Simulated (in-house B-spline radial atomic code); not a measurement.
**Sn⁴⁺: ionisation energy by several methods**

How far do functionals differ on the ionisation energy of Sn⁴⁺? Each run solves Sn⁴⁺ and then the next ion ([Kr] 4d9).

Method: scalar-relativistic (X2C), several functionals, spin-polarised, exact exchange averaged over the configuration; spherical all-electron atom at the radial basis limit. Code: in-house B-spline radial atomic code version 1.

## Step 1: What is computed

| Property | Result |
| --- | --- |
| element | tin (Z = 50) |
| charge | +4 |
| electrons | 46 |
| configuration | [Kr] 4d10 |
| nucleus | Fermi, rms radius 4.652 fm |

Outer shells as boxes (Hund's rule):

[Kr] 4d10
```
[Kr] core
4d [↑↓][↑↓][↑↓][↑↓][↑↓]
```

Where spins are not typed, each open shell is filled with up spins first.

## Step 2: TPSSh, a global hybrid

Settings of the run:

```ini
Z = 50
electrons = 46.0
configuration = [Kr] 4d10
hamiltonian = x2c
method = tpssh
spin_polarised = True
nucleus = fermi
rms_radius = 4.6519
mass_number = 120
atomic_mass = 119.902202557
speed_of_light = 137.035999084
exact_exchange = averaged over the configuration
```

Command:

```bash
> python run_scf.py task.json out
```

The settings of every run stand in task.json; they run in order.

## Step 3: ωB97X, a range-separated hybrid

The settings differ from step 2 so:

```diff
@@ -4,3 +4,3 @@
 hamiltonian = x2c
-method = tpssh
+method = wb97x
 spin_polarised = True
```

## Step 4: B97-1, a global hybrid

The settings differ from step 3 so:

```diff
@@ -4,3 +4,3 @@
 hamiltonian = x2c
-method = wb97x
+method = b97_1
 spin_polarised = True
```

## Step 5: PBE0, a global hybrid

The settings differ from step 4 so:

```diff
@@ -4,3 +4,3 @@
 hamiltonian = x2c
-method = b97_1
+method = pbe0
 spin_polarised = True
```

## Step 6: r2SCAN0, a global hybrid

The settings differ from step 5 so:

```diff
@@ -4,3 +4,3 @@
 hamiltonian = x2c
-method = pbe0
+method = r2scan0
 spin_polarised = True
```

## Step 7: B3LYP, a global hybrid

The settings differ from step 6 so:

```diff
@@ -4,3 +4,3 @@
 hamiltonian = x2c
-method = r2scan0
+method = b3lyp
 spin_polarised = True
```

Q: The tabulated ionisation energy is 77.03 ± 0.04 eV (measured; NIST Atomic Spectra Database). What does each method give, and which comes nearest?

As calculated:

| method | rung | total energy (hartree) | ΔSCF (eV) | −ε highest (eV) | ΔSCF less tabulated (eV) |
| --- | --- | --- | --- | --- | --- |
| TPSSh | global hybrid | -6172.9089 | 76.776 | 68.746 (4d up) | -0.254 |
| B97-1 | global hybrid | -6172.9584 | 76.723 | 69.854 (4d up) | -0.307 |
| PBE0 | global hybrid | -6172.8053 | 76.821 | 70.410 (4d up) | -0.209 |
| r2SCAN0 | global hybrid | -6173.1419 | 77.166 | 70.819 (4d up) | +0.136 |
| B3LYP | global hybrid | -6173.1899 | 76.843 | 69.891 (4d up) | -0.187 |
| ωB97X | range-separated hybrid | -6173.3849 | 76.547 | 72.714 (4d up) | -0.483 |

What this shows: Tables give 77.03 ± 0.04 eV (measured; NIST Atomic Spectra Database) for the ionisation energy. r2SCAN0 misses by +0.136 eV, the least, and ωB97X by -0.483 eV (0.63 %), the most. Relativistic terms that these runs lack can be as large as the gaps between close methods, so the nearest may be so by luck. Spin-orbit coupling is left out. Open shells are averaged (over orientations, and over spins where the run is restricted), while tables refer to the lowest levels.

**Sources of the measured values.**

NIST Atomic Spectra Database reports: ionisation energy of Sn⁴⁺ 77.03 ± 0.04 eV.

Cost: 6 timed runs behind this took 0.72 to 5.9 s of wall time each (median 0.95 s), on one thread (processor not recorded).
